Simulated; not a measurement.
# ZrS2: the cost of one run

Computed with an electronic-structure code (DFT PBEsol+D3(BJ), scalar-relativistic, plane waves, PAW, unless a step's input says otherwise).

1 further run of the same task is left out (it didn't finish).

## Step 1: The system as given

Symmetry: P-3m1, No. 164, trigonal system. Conventional cell: a = 3.577 Å, b = 3.577 Å, c = 5.543 Å, α = 90.00°, β = 90.00°, γ = 120.00°. Zr (site symmetry -3m) is surrounded by 6 S at 2.53 Å. Around S (site symmetry 3m) lie 3 Zr at 2.53 Å.

As a file:

```xyz
3
Lattice="3.5775 0.0000 0.0000 -1.7887 3.0982 0.0000 0.0000 0.0000 5.5432" Properties=species:S:1:pos:R:3 pbc="T T T"
Zr    0.0000    0.0000    0.0000
S     0.0000    2.0655    1.4669
S     1.7887    1.0327    4.0763
```

It is the result of an earlier relaxation at this level (volume 20.48 Å³/atom; gap on the mesh: 0.30 eV).

## Step 2: The scan

Gamma surface: rigid slide across a plane, one fault a cell; the plane is (1 0 0) of the conventional cell, and the faces at the cut hold S and S.

First coordinate, slide along a1: 6 values from 0.000 to 0.833, periodic. Second coordinate, slide along a2: 6 values from 0.000 to 0.833, periodic.

Nothing else is relaxed (rigid halves, spacing across the cut fixed). Energies count from the perfect crystal. Points are written as (first, second).

The two vectors of the plane (Å): (1.789, -3.098, 0.000); (0.000, 0.000, -5.543).

## Step 3: Grid point (1/6, 0/6) of the map's two axes

Contents of input.yaml:

```yaml
crystal:
  lattice:
    - [1.788744066, -3.098195604, 0.0]
    - [0.0, 0.0, -5.5431892928]
    - [11.0305884068, 5.6800252741, 0.0]
  atoms:
    - { symbol: Zr, position: [-0.1458333333, 0.0, 0.875] }
    - { symbol: Zr, position: [0.4791666667, 0.0, 0.125] }
    - { symbol: Zr, position: [-0.0625, 0.0, 0.375] }
    - { symbol: Zr, position: [0.3958333333, 0.0, 0.625] }
    - { symbol: S, position: [0.3402777778, 0.7353744028, 0.9583333333] }
    - { symbol: S, position: [-0.0347222222, 0.7353744028, 0.2083333333] }
    - { symbol: S, position: [0.4236111111, 0.7353744028, 0.4583333333] }
    - { symbol: S, position: [-0.1180555555, 0.7353744028, 0.7083333333] }
    - { symbol: S, position: [-0.0069444444, 0.2646255972, 0.0416666667] }
    - { symbol: S, position: [0.4513888889, 0.2646255972, 0.2916666667] }
    - { symbol: S, position: [-0.0902777778, 0.2646255972, 0.5416666667] }
    - { symbol: S, position: [0.3680555556, 0.2646255972, 0.7916666667] }
basis:
  ecutwfc: 420
kpoints:
  mp_grid: { grid: [9, 6, 3] }
hamiltonian:
  xc: pbesol
  pseudopotentials: { kind: paw }
  dispersion: d3bj
scf:
  occupations: { method: gaussian, width: 0.03 }
output:
  forces: true
  stress: true
  eigenvalues: true
  write_density: true
  write_potential: true
  elf: true
  volumetric_format: npy
```

Run with:

```sh
dft run input.yaml --threads 2 --pin off --max-ram 4096MiB --backend cpu --events-out ev --progress --plain --runs-dir out
```

**Question.** How long does this run take on 2 threads of Arm Neoverse N1, shared host, and how much memory does it need?

About 82 s, with a peak of 1 GiB.
